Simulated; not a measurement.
# SnBiCl3: what a guessed cell relaxes into

Where does this trial cell of SnBiCl3 go when cell and atoms are let free?

Program: an electronic-structure code. Level of theory: DFT PBE, scalar-relativistic, plane waves, PAW. These are calculated values, not measurements.

## (1) The structure to begin with

The structure is cubic, space group Pm-3m (No. 221). The conventional cell has a = 5.174 Å, b = 5.174 Å, c = 5.174 Å, α = 90.00°, β = 90.00°, γ = 90.00°. Sn (site symmetry m-3m) is surrounded by 12 Cl at 3.66 Å. Bi (site symmetry m-3m) is surrounded by 6 Cl at 2.59 Å. Cl (site symmetry 4/mmm) is surrounded by 2 Bi at 2.59 Å and 4 Sn at 3.66 Å.

Coordinates:

```
CELL_PARAMETERS angstrom
5.17361 0.00000 0.00000
0.00000 5.17361 0.00000
0.00000 0.00000 5.17361
ATOMIC_POSITIONS crystal
Sn 0.00000 0.00000 0.00000
Bi 0.50000 0.50000 0.50000
Cl 0.00000 0.50000 0.50000
Cl 0.50000 0.50000 0.00000
Cl 0.50000 0.00000 0.50000
```

The cell is invented: species swapped into a database cell of CsHgCl3 (Pm-3m, No. 221), with Sn on the Cs sites and Bi on the Hg sites. Lengths come from tabulated atomic sizes and are only a guess.

## (2) The guess as it stands, on a coarse mesh

File input.yaml:

```yaml
crystal:
  lattice:
    - [5.17361092, 0.0, 0.0]
    - [0.0, 5.17361092, 0.0]
    - [0.0, 0.0, 5.17361092]
  atoms:
    - { symbol: Sn, position: [0.0, 0.0, 0.0] }
    - { symbol: Bi, position: [0.5, 0.5, 0.5] }
    - { symbol: Cl, position: [0.0, 0.5, 0.5] }
    - { symbol: Cl, position: [0.5, 0.5, 0.0] }
    - { symbol: Cl, position: [0.5, 0.0, 0.5] }
basis:
  ecutwfc: 420
kpoints:
  mp_grid: { grid: [4, 4, 4] }
hamiltonian:
  xc: pbe
scf:
  occupations: { method: gaussian, width: 0.1 }
  lower_state_search: "off"
output:
  forces: true
  stress: true
  eigenvalues: true
```

On the command line:

```bash
dft run input.yaml --threads 1 --pin off --max-ram 2048MiB --backend cpu --events-out ev --progress --plain --runs-dir out
```

The program printed, cut to the lines that bear on the results:

```text
Warning: RAYON_NUM_THREADS=1 ignored (pool sized by the plan → 1); use --threads N
[...]
Pseudopotentials: kind: paw
Pseudopotential: Sn, paw, valence charge 14, recommended cutoff 420 eV (normal), Sn.paw
Pseudopotential: Bi, paw, valence charge 15, recommended cutoff 420 eV (normal), Bi.paw
Pseudopotential: Cl, paw, valence charge 7, recommended cutoff 420 eV (normal), Cl.paw
Functional definition: PBE
[...]
Crystal: 5 atoms, lattice volume = 138.478 Å³
Basis set: ecut = 420 eV, 2721 PW (Γ), exchange–correlation on 72×72×72 points (8 copies of the dense FFT grid, shifted against one another)
Bands: 30, of which v1, the nominal top of the filled ones, is band 25 counted from 1 (24 counted from 0)
Symmetry: 48 space group operations
Space group: Pm-3m (ITA 221), of the structure as read, at distance tolerance 5.2e-5 Å
k-points: 10 of 64
[...]
SCF iter   1: F=—  HF=-21659.757335 eV  |F-HF|=—  |Δ(HF+E_count)|=         —  Δρ=1.10e-2  dr2=8.42e-1  ethr=1.77e-3  ⟨swp⟩=7.5  Hψ=1385  notcnv=0
[...]
SCF iter   8: F=-21659.651438 eV  HF=-21659.651438 eV  |F-HF|=1.40e-8  |Δ(HF+E_count)|=   4.67e-7  Δρ=4.17e-6  dr2=5.19e-8  ethr=2.00e-10  ⟨swp⟩=8.9  Hψ=1452  notcnv=0
[...]
SCF converged after 8 iterations
Free energy (F): -21659.651438 eV
[...]
E sigma→0 (E₀):  -21659.634797 eV
Entropy (-TS):   -0.033282 eV (-6.656 meV/atom)
Fermi energy:    7.800676 eV
[...]
--- Forces (eV/Å), atoms counted from 1 ---
  atom   1  Sn    -0.00000000     0.00000000     0.00000000
  atom   2  Bi    -0.00000000    -0.00000000    -0.00000000
  atom   3  Cl     0.00000000     0.00000000    -0.00000000
  atom   4  Cl     0.00000000    -0.00000000    -0.00000000
  atom   5  Cl     0.00000000    -0.00000000    -0.00000000
[...]
--- Stress (GPa, compression-positive) ---
        9.923072      -0.000000       0.000000
        0.000000       9.923072       0.000000
        0.000000       0.000000       9.923072
  P = ⅓ Tr σ = 9.9231 GPa (99.231 kbar)
--- Band table (eV; the first three rows and the last of 10) ---
[...]
```

Wall time 2.3 s (1 thread of Intel Xeon Platinum 8488C (Sapphire Rapids), shared host); peak memory 0.45 GiB.

From the probe: pressure 9.9 GPa, largest force 0.00 eV/Å, gap on this mesh none (metal). A guess like this is first relaxed loosely on the coarse mesh.

## (3) A loose first relaxation

input.yaml, as its differences from that of step 2:

```diff
@@ -24 +24,6 @@
   eigenvalues: true
+relax:
+  adjacent_minimum: "off"
+  f_tol: 0.04
+  max_steps: 70
+  cell: { stress_tol: 0.4 }
```

On the command line:

```bash
dft run input.yaml --threads 1 --pin off --max-ram 2048MiB --backend cpu --events-out ev --progress --plain --runs-dir out
```

The program printed:

```text
Warning: RAYON_NUM_THREADS=1 ignored (pool sized by the plan → 1); use --threads N
Engine: dft, x86_64-unknown-linux-gnu
[... 5 set-up lines as earlier in the session ...]
  parameter kappa = 0.804
  parameter beta = 0.06672455060314922
  exchange = pbe_x(kappa = kappa, mu = beta*pi^2/3)
  correlation = pbe_c(beta = beta)
Crystal: 5 atoms, lattice volume = 138.478 Å³
Basis set: ecut = 420 eV, 2721 PW (Γ), exchange–correlation on 72×72×72 points (8 copies of the dense FFT grid, shifted against one another)
Bands: 30, of which v1, the nominal top of the filled ones, is band 25 counted from 1 (24 counted from 0)
[... 2 set-up lines as earlier in the session ...]
k-points: 10 of 64
Non-local potential: Sn, projectors of the file, l = 0: 2, l = 1: 2, l = 2: 2, l = 3: 2
Non-local potential: Bi, projectors of the file, l = 0: 2, l = 1: 2, l = 2: 2, l = 3: 2
Non-local potential: Cl, projectors of the file, l = 0: 2, l = 1: 2, l = 2: 2
PAW form: soft (Blöchl's): semilocal exchange-correlation on the pseudo side does not see the compensation charge
PAW one-centre angular grid: Sn, 590 points (default); XC on 64 Gauss nodes
PAW one-centre angular grid: Bi, 590 points (default); XC on 64 Gauss nodes
PAW one-centre angular grid: Cl, 110 points (default); XC on 64 Gauss nodes
Initial density: superposition of atomic densities (neutral atoms: chi_scale 0, normalization atom), corrected by the library's trained network
Initial wavefunctions: pseudopotential atomic-orbital guess
Functional: x = pbe(κ = 0.804, μ = 0.2195149727645171), c = pbe(β = 0.06672455060314922)
SCF iter   1: F=—  HF=-21659.757335 eV  |F-HF|=—  |Δ(HF+E_count)|=         —  Δρ=1.10e-2  dr2=8.42e-1  ethr=1.77e-3  ⟨swp⟩=7.5  Hψ=1385  notcnv=0
preconditioner: auto → Kerker (q_TF=auto, 2.302 Å⁻¹)  [metal: Δε(μ)=0.076 eV  Ē_g=7.133 eV  σ=0.100 eV  W_gap=0.40  n_scr=26 (ndim 8)  ℏωp=15.5 eV  f_vac=0.006  D(μ)=3.46/eV (n_scr^D=26)]
SCF iter   2: F=—  HF=-21659.655294 eV  |F-HF|=—  |Δ(HF+E_count)|=   1.02e-1  Δρ=2.32e-3  dr2=3.42e-2  ethr=1.68e-3  ⟨swp⟩=1.0  Hψ=380  notcnv=0  defer=1
SCF iter   3: F=—  HF=-21659.651283 eV  |F-HF|=—  |Δ(HF+E_count)|=   4.01e-3  Δρ=8.78e-4  dr2=9.34e-4  ethr=6.83e-5  ⟨swp⟩=1.4  Hψ=304  notcnv=0  defer=5
SCF iter   4: F=—  HF=-21659.651406 eV  |F-HF|=—  |Δ(HF+E_count)|=   1.23e-4  Δρ=3.37e-4  dr2=4.93e-4  ethr=1.87e-6  ⟨swp⟩=2.2  Hψ=543  notcnv=0  defer=5
SCF iter   5: F=—  HF=-21659.651467 eV  |F-HF|=—  |Δ(HF+E_count)|=   6.09e-5  Δρ=1.23e-4  dr2=4.55e-5  ethr=9.85e-7  ⟨swp⟩=2.6  Hψ=466  notcnv=0  defer=5
SCF iter   6: F=—  HF=-21659.651435 eV  |F-HF|=—  |Δ(HF+E_count)|=   3.18e-5  Δρ=3.81e-5  dr2=5.26e-6  ethr=9.09e-8  ⟨swp⟩=2.5  Hψ=478  notcnv=0  defer=5
SCF iter   7: F=—  HF=-21659.651437 eV  |F-HF|=—  |Δ(HF+E_count)|=   2.37e-6  Δρ=1.22e-5  dr2=4.84e-7  ethr=1.05e-8  ⟨swp⟩=2.1  Hψ=418  notcnv=0  defer=5
SCF iter   8: F=-21659.651438 eV  HF=-21659.651438 eV  |F-HF|=1.39e-8  |Δ(HF+E_count)|=   4.67e-7  Δρ=4.17e-6  dr2=5.18e-8  ethr=2.00e-10  ⟨swp⟩=8.9  Hψ=1461  notcnv=0
SCF 1 converged in 8 iterations: F = -21659.651438 eV  dr2 = 5.18e-8
relax step   1: F+E_penalty+E_count = -21659.65143783 eV  Δ(F+E_penalty+E_count) = +0.000e0 eV  max|allowed force component| = 1.029e-27 eV/Å  Δτ_max = 0.0000 Å  P = +9.923 GPa  Ω = 138.478 Å³  (8 SCF iters, dr2 threshold 1.00e-7 eV, accepted)
Crystal: 5 atoms, lattice volume = 159.734 Å³
Basis set: ecut = 420 eV, 3119 PW (Γ), exchange–correlation on 72×72×72 points (8 copies of the dense FFT grid, shifted against one another)
Initial density: handed on by an earlier stage of this run
Initial wavefunctions: those handed on with the density
iter 1 solved again at ethr=1.33e-3 eV; its pass at ethr=3.10e-3 eV (dr2=6.65e-1 eV) is discarded
SCF iter   1: F=—  HF=-21660.531315 eV  |F-HF|=—  |Δ(HF+E_count)|=         —  Δρ=8.89e-3  dr2=6.67e-1  ethr=1.33e-3  ⟨swp⟩=1.0  Hψ=1890  notcnv=0
preconditioner: auto → LDOS  [metal: Δε(μ)=0.092 eV  Ē_g=6.523 eV  σ=0.100 eV  W_gap=0.43  n_scr=26 (ndim 8)  ℏωp=14.4 eV  f_vac=0.025  D(μ)=4.34/eV (n_scr^D=26)  β→1.0]
SCF iter   2: F=—  HF=-21660.416355 eV  |F-HF|=—  |Δ(HF+E_count)|=   1.15e-1  Δρ=2.67e-3  dr2=2.68e-2  ethr=1.33e-3  ⟨swp⟩=2.5  Hψ=348  notcnv=0
SCF iter   3: F=—  HF=-21660.417071 eV  |F-HF|=—  |Δ(HF+E_count)|=   7.16e-4  Δρ=1.37e-3  dr2=5.20e-3  ethr=5.35e-5  ⟨swp⟩=2.4  Hψ=622  notcnv=0
SCF iter   4: F=—  HF=-21660.416679 eV  |F-HF|=—  |Δ(HF+E_count)|=   3.92e-4  Δρ=8.58e-4  dr2=1.01e-3  ethr=1.04e-5  ⟨swp⟩=2.0  Hψ=546  notcnv=0
SCF iter   5: F=—  HF=-21660.416648 eV  |F-HF|=—  |Δ(HF+E_count)|=   3.11e-5  Δρ=1.49e-4  dr2=6.67e-5  ethr=2.02e-6  ⟨swp⟩=2.1  Hψ=535  notcnv=0
SCF iter   6: F=—  HF=-21660.416754 eV  |F-HF|=—  |Δ(HF+E_count)|=   1.06e-4  Δρ=8.34e-5  dr2=5.08e-5  ethr=1.33e-7  ⟨swp⟩=2.0  Hψ=501  notcnv=0
SCF iter   7: F=—  HF=-21660.416750 eV  |F-HF|=—  |Δ(HF+E_count)|=   3.89e-6  Δρ=2.51e-5  dr2=3.87e-6  ethr=1.02e-7  ⟨swp⟩=1.0  Hψ=297  notcnv=0
SCF iter   8: F=-21660.416750 eV  HF=-21660.416750 eV  |F-HF|=1.22e-7  |Δ(HF+E_count)|=   2.15e-7  Δρ=5.62e-6  dr2=1.54e-7  ethr=1.00e-9  ⟨swp⟩=6.5  Hψ=1373  notcnv=0
SCF 2 converged in 8 iterations: F = -21660.416750 eV  dr2 = 1.54e-7
relax step   2: F+E_penalty+E_count = -21660.41674985 eV  Δ(F+E_penalty+E_count) = -7.653e-1 eV  max|allowed force component| = 5.765e-29 eV/Å  Δτ_max = 0.0000 Å  P = +2.502 GPa  Ω = 159.734 Å³  energy of the carried Pulay correction = -2.252e-3 eV  (8 SCF iters, dr2 threshold 5.00e-7 eV, accepted)
Crystal: 5 atoms, lattice volume = 168.434 Å³
Basis set: ecut = 420 eV, 3287 PW (Γ), exchange–correlation on 72×72×72 points (8 copies of the dense FFT grid, shifted against one another)
iter 1 solved again at ethr=1.98e-4 eV; its pass at ethr=3.10e-3 eV (dr2=9.91e-2 eV) is discarded
SCF iter   1: F=—  HF=-21660.512607 eV  |F-HF|=—  |Δ(HF+E_count)|=         —  Δρ=3.27e-3  dr2=9.86e-2  ethr=1.98e-4  ⟨swp⟩=1.0  Hψ=1550  notcnv=0
preconditioner: auto → LDOS  [insulator: Δε(μ)=0.127 eV  Ē_g=6.159 eV  σ=0.100 eV  W_gap=0.61  n_scr=26 (ndim 8)  ℏωp=14.0 eV  f_vac=0.032  D(μ)=5.76/eV (n_scr^D=32)  ε∞_Penn≈6.2  β→1.0]
SCF iter   2: F=—  HF=-21660.499486 eV  |F-HF|=—  |Δ(HF+E_count)|=   1.31e-2  Δρ=1.03e-3  dr2=5.08e-3  ethr=1.97e-4  ⟨swp⟩=1.4  Hψ=304  notcnv=0
SCF iter   3: F=—  HF=-21660.499303 eV  |F-HF|=—  |Δ(HF+E_count)|=   1.84e-4  Δρ=5.30e-4  dr2=9.22e-4  ethr=1.02e-5  ⟨swp⟩=2.3  Hψ=564  notcnv=0
SCF iter   4: F=—  HF=-21660.499174 eV  |F-HF|=—  |Δ(HF+E_count)|=   1.29e-4  Δρ=2.85e-4  dr2=1.33e-4  ethr=1.84e-6  ⟨swp⟩=2.0  Hψ=547  notcnv=0
SCF iter   5: F=—  HF=-21660.499295 eV  |F-HF|=—  |Δ(HF+E_count)|=   1.21e-4  Δρ=3.73e-5  dr2=3.31e-6  ethr=2.66e-7  ⟨swp⟩=2.0  Hψ=544  notcnv=0
SCF iter   6: F=—  HF=-21660.499297 eV  |F-HF|=—  |Δ(HF+E_count)|=   1.30e-6  Δρ=1.73e-5  dr2=1.97e-6  ethr=1.00e-9  ⟨swp⟩=7.5  Hψ=1481  notcnv=0
SCF iter   7: F=-21660.499297 eV  HF=-21660.499297 eV  |F-HF|=2.79e-8  |Δ(HF+E_count)|=   5.29e-8  Δρ=3.76e-6  dr2=2.00e-8  ethr=1.00e-9  ⟨swp⟩=3.3  Hψ=1248  notcnv=0
SCF 3 converged in 7 iterations: F = -21660.499297 eV  dr2 = 2.00e-8
relax step   3: F+E_penalty+E_count = -21660.49929683 eV  Δ(F+E_penalty+E_count) = -8.255e-2 eV  max|allowed force component| = 2.373e-29 eV/Å  Δτ_max = 0.0000 Å  P = +0.652 GPa  Ω = 168.434 Å³  energy of the carried Pulay correction = -3.085e-3 eV  (7 SCF iters, dr2 threshold 5.00e-7 eV, accepted)
Crystal: 5 atoms, lattice volume = 171.733 Å³
Basis set: ecut = 420 eV, 3407 PW (Γ), exchange–correlation on 72×72×72 points (8 copies of the dense FFT grid, shifted against one another)
iter 1 solved again at ethr=2.52e-5 eV; its pass at ethr=3.10e-3 eV (dr2=1.26e-2 eV) is discarded
SCF iter   1: F=—  HF=-21660.507873 eV  |F-HF|=—  |Δ(HF+E_count)|=         —  Δρ=1.15e-3  dr2=1.25e-2  ethr=2.52e-5  ⟨swp⟩=1.0  Hψ=1484  notcnv=0
preconditioner: auto → LDOS  [insulator: Δε(μ)=0.104 eV  Ē_g=6.029 eV  σ=0.100 eV  W_gap=0.53  n_scr=26 (ndim 8)  ℏωp=13.9 eV  f_vac=0.035  D(μ)=6.65/eV (n_scr^D=56)  ε∞_Penn≈6.3  β→1.0]
SCF iter   2: F=—  HF=-21660.506311 eV  |F-HF|=—  |Δ(HF+E_count)|=   1.56e-3  Δρ=4.17e-4  dr2=1.02e-3  ethr=2.50e-5  ⟨swp⟩=1.4  Hψ=304  notcnv=0
SCF iter   3: F=—  HF=-21660.506248 eV  |F-HF|=—  |Δ(HF+E_count)|=   6.21e-5  Δρ=2.11e-4  dr2=1.40e-4  ethr=2.03e-6  ⟨swp⟩=2.2  Hψ=552  notcnv=0
SCF iter   4: F=—  HF=-21660.506335 eV  |F-HF|=—  |Δ(HF+E_count)|=   8.62e-5  Δρ=9.49e-5  dr2=1.97e-5  ethr=2.81e-7  ⟨swp⟩=2.0  Hψ=546  notcnv=0
SCF iter   5: F=-21660.506338 eV  HF=-21660.506338 eV  |F-HF|=4.26e-8  |Δ(HF+E_count)|=   3.24e-6  Δρ=1.33e-5  dr2=4.51e-7  ethr=1.00e-9  ⟨swp⟩=5.9  Hψ=1704  notcnv=0
SCF 4 converged in 5 iterations: F = -21660.506338 eV  dr2 = 4.51e-7
relax step   4: F+E_penalty+E_count = -21660.50633787 eV  Δ(F+E_penalty+E_count) = -7.041e-3 eV  max|allowed force component| = 1.663e-29 eV/Å  Δτ_max = 0.0000 Å  P = +0.071 GPa  Ω = 171.733 Å³  energy of the carried Pulay correction = -3.389e-3 eV  (5 SCF iters, dr2 threshold 5.00e-7 eV, accepted)
Basis set: ecut = 420 eV, 3407 PW (Γ), exchange–correlation on 80×80×80 points (8 copies of the dense FFT grid, shifted against one another)
Initial wavefunctions: pseudopotential atomic-orbital guess (no wavefunctions were taken with the density)
iter 1 solved again at ethr=1.62e-7 eV; its pass at ethr=3.10e-3 eV (dr2=8.12e-5 eV) is discarded
SCF iter   1: F=—  HF=-21660.494549 eV  |F-HF|=—  |Δ(HF+E_count)|=         —  Δρ=7.46e-4  dr2=6.26e-5  ethr=1.62e-7  ⟨swp⟩=3.8  Hψ=2319  notcnv=0
preconditioner: auto → LDOS  [metal: Δε(μ)=0.078 eV  Ē_g=6.010 eV  σ=0.100 eV  W_gap=0.41  n_scr=26 (ndim 8)  ℏωp=13.9 eV  f_vac=0.038  D(μ)=7.01/eV (n_scr^D=56)  β→1.0]
SCF iter   2: F=—  HF=-21660.510338 eV  |F-HF|=—  |Δ(HF+E_count)|=   1.58e-2  Δρ=6.50e-5  dr2=2.77e-5  ethr=1.25e-7  ⟨swp⟩=2.1  Hψ=462  notcnv=0
SCF iter   3: F=—  HF=-21660.510335 eV  |F-HF|=—  |Δ(HF+E_count)|=   3.74e-6  Δρ=2.41e-5  dr2=2.72e-6  ethr=5.53e-8  ⟨swp⟩=1.0  Hψ=300  notcnv=0
SCF iter   4: F=—  HF=-21660.510349 eV  |F-HF|=—  |Δ(HF+E_count)|=   1.46e-5  Δρ=6.48e-6  dr2=1.22e-7  ethr=5.44e-9  ⟨swp⟩=2.4  Hψ=432  notcnv=0
SCF iter   5: F=—  HF=-21660.510349 eV  |F-HF|=—  |Δ(HF+E_count)|=   5.66e-9  Δρ=1.83e-6  dr2=9.13e-9  ethr=2.44e-10  ⟨swp⟩=2.0  Hψ=480  notcnv=0
SCF iter   6: F=-21660.510349 eV  HF=-21660.510349 eV  |F-HF|=1.93e-10  |Δ(HF+E_count)|=   3.00e-9  Δρ=5.74e-7  dr2=1.36e-9  ethr=6.40e-12  ⟨swp⟩=5.8  Hψ=1188  notcnv=0
SCF 5 converged in 6 iterations: F = -21660.510349 eV  dr2 = 1.36e-9
relax step   5: F+E_penalty+E_count = -21660.51034911 eV  Δ(F+E_penalty+E_count) = -4.011e-3 eV  max|allowed force component| = 2.148e-29 eV/Å  Δτ_max = 0.0000 Å  P = +0.094 GPa  Ω = 171.733 Å³  stress off target by 9.44e-2 GPa  SCF on the basis re-selected at this cell (its energy is not comparable with the rows above)  (6 SCF iters)
basis re-selected at this cell: Δ(F+E_penalty+E_count) = -4.011e-3 eV, ΔP = +0.023 GPa vs the last step (what re-selecting the basis moved, of the pressure what is left beyond the Pulay correction that the steps carried, after the strain that the cell walked since its last selection, with what the two solves' SCF thresholds leave and, on support functions, any second-order correction that the steps lacked; it is no measure of the basis error at this ecutwfc). The dense FFT grid was sized anew with the basis: this SCF ran on 40×40×40 points, the steps before it on 36×36×36, so part of this shift can come from that change (see relax.cell in the input reference). This SCF's stress stands 9.44e-2 GPa from its target on what of the cell is left free (relax.cell.stress_tol is 4.00e-1 GPa) and its largest allowed force component is 2.15e-29 eV/Å (relax.f_tol is 4.00e-2 eV/Å): within both
SCF converged after 6 iterations
Free energy (F): -21660.510349 eV
Harris-Foulkes:  -21660.510349 eV  (|F-HF|=1.93e-10)
Internal energy: -21660.475209 eV  (E = F + TS)
E sigma→0 (E₀):  -21660.492779 eV
Entropy (-TS):   -0.035140 eV (-7.028 meV/atom)
Fermi energy:    5.160148 eV
--- Per-component energies (eV) ---
  E_band       = -423.719681
  E_kinetic    = 964.039683
  E_local      = -3917.315126  (includes V_loc(G=0)·N_el)
  E_nonlocal   = 614.555775
  E_hartree    = 1570.533951
  E_xc         = -853.169902
  E_vxc        = -602.539039  (∫ρ·V_xc dr)
  E_paw        = -16771.568121  (= ΣΔE_a)
  E_vpaw       = -623.529729  (= ΣTr[D̂ρ^β])
  E_aug_tail   = -0.000154  (compensation charges beyond the density's cutoff)
  E_ewald      = -3267.551315
  E_smearing   = -0.035140  (= −TS)
  E_closure    = -0.000000  (closes the sum)
  Σ components = -21660.510349   (vs F -21660.510349, Δ=0.00e0)
--- Forces (eV/Å), atoms counted from 1 ---
  atom   1  Sn     0.00000000     0.00000000    -0.00000000
  atom   2  Bi    -0.00000000     0.00000000     0.00000000
  atom   3  Cl     0.00000000    -0.00000000    -0.00000000
  atom   4  Cl     0.00000000    -0.00000000    -0.00000000
  atom   5  Cl     0.00000000    -0.00000000    -0.00000000
  max |Σ_I F_I| component: 1.88e-29 eV/Å
--- Stress (GPa, compression-positive) ---
        0.094396       0.000000      -0.000000
        0.000000       0.094396       0.000000
       -0.000000       0.000000       0.094396
  P = ⅓ Tr σ = 0.0944 GPa (0.944 kbar)
--- Band table (eV; the first three rows and the last of 10) ---
  k-point 0: bands = ["-18.9108", "-18.9108", "-18.8672", "-18.8672", "-18.8672", "-17.7587", "-17.7587", "-17.7579", "-17.7579", "-17.7579", "-11.5180", "-10.6156", "-10.6156", "-5.1558", "-2.1254", "-1.2655", "-1.2655", "-1.2655", "1.2588", "1.2588", "1.2588", "1.3836", "1.3836", "1.3836", "5.8563", "5.8563", "5.8563", "8.9647", "8.9647", "8.9647"]
  k-point 1: bands = ["-18.9108", "-18.9056", "-18.8673", "-18.8673", "-18.8672", "-17.7587", "-17.7586", "-17.7580", "-17.7580", "-17.7579", "-11.4194", "-10.7222", "-10.6146", "-5.5521", "-2.1945", "-1.2053", "-1.2053", "-0.2123", "1.2060", "1.2060", "1.3351", "1.3605", "1.3605", "1.4411", "5.2139", "5.6933", "5.6933", "7.3200", "8.6312", "8.6312"]
  k-point 2: bands = ["-18.9108", "-18.9005", "-18.8675", "-18.8675", "-18.8672", "-17.7587", "-17.7584", "-17.7580", "-17.7580", "-17.7579", "-11.2677", "-10.8831", "-10.6136", "-5.8550", "-2.2532", "-1.1403", "-1.1403", "1.0794", "1.1158", "1.1158", "1.2881", "1.3705", "1.3705", "1.6116", "4.7112", "5.5498", "5.5498", "5.6349", "8.4416", "8.4416"]
  k-point 9: bands = ["-18.8952", "-18.8952", "-18.8678", "-18.8678", "-18.8678", "-17.7582", "-17.7582", "-17.7581", "-17.7581", "-17.7581", "-10.8738", "-10.8738", "-10.8738", "-7.1994", "-2.0571", "0.3658", "0.3658", "0.3658", "0.8946", "0.8946", "1.8217", "1.8217", "1.8217", "2.9630", "4.6730", "4.6730", "4.6730", "5.7623", "5.7623", "5.7623"]
--- Relaxed structure (4 steps of the walk, 4 accepted, 1 SCFs on fresh bases) ---
  F+E_penalty+E_count = -21660.51034911 eV   max|allowed force component| = 2.148e-29 eV/Å   (the final SCF, on the basis selected at the relaxed cell)
  cell:  # Å, volume = 171.7328 Å³
    - [5.5584169619918065, -1.7333369499485123e-33, 3.851859888774472e-33]
    - [-2.7604995869550378e-33, 5.5584169619918065, 5.135813185032628e-34]
    - [3.851859888774472e-33, 5.135813185032628e-34, 5.558416961991807]
  atoms:
    - { symbol: Sn, position: [-6.154703598641056e-34, -2.531370028463592e-34, 1.985388257641955e-35] }
    - { symbol: Bi, position: [0.5, 0.5, 0.5] }
    - { symbol: Cl, position: [3.027717092869631e-34, 0.5, 0.5] }
    - { symbol: Cl, position: [0.5, 0.5, 4.417488873205981e-34] }
    - { symbol: Cl, position: [0.5, 9.430594223709512e-35, 0.5] }
```

Run time: 14 s. Hardware: 1 thread of Intel Xeon Platinum 8488C (Sapphire Rapids), shared host; peak memory 0.46 GiB.

The steps of the relaxation:

| step | energy from step 1 (eV/cell) | largest force component (eV/Å) | pressure (GPa) | volume (Å³) |
| --- | --- | --- | --- | --- |
| 1 | 0.0000 | 0.0000 | 9.92 | 138.48 |
| 2 | -0.7653 | 0.0000 | 2.50 | 159.73 |
| 3 | -0.8479 | 0.0000 | 0.65 | 168.43 |
| 4 | -0.8549 | 0.0000 | 0.07 | 171.73 |
| 5 | -0.8589 | 0.0000 | 0.09 | 171.73 |

Step 1 is the start. Step 5 repeats the geometry before it on a plane-wave basis chosen anew for that cell, so its energy need not be comparable with the rows above.

|  | before | after | change |
| --- | --- | --- | --- |
| a (Å) | 5.174 | 5.558 | +7.4 % |
| b (Å) | 5.174 | 5.558 | +7.4 % |
| c (Å) | 5.174 | 5.558 | +7.4 % |
| volume (Å³/atom) | 27.70 | 34.35 | +24.0 % |
| shortest distance (Å) | 2.587 | 2.779 | +7.4 % |
| space group (0.01 Å) | Pm-3m | Pm-3m | same |

The run keeps the 48 symmetry operations of the start, so it could not have lowered the symmetry.

(Part 1 of 2 ends here.)
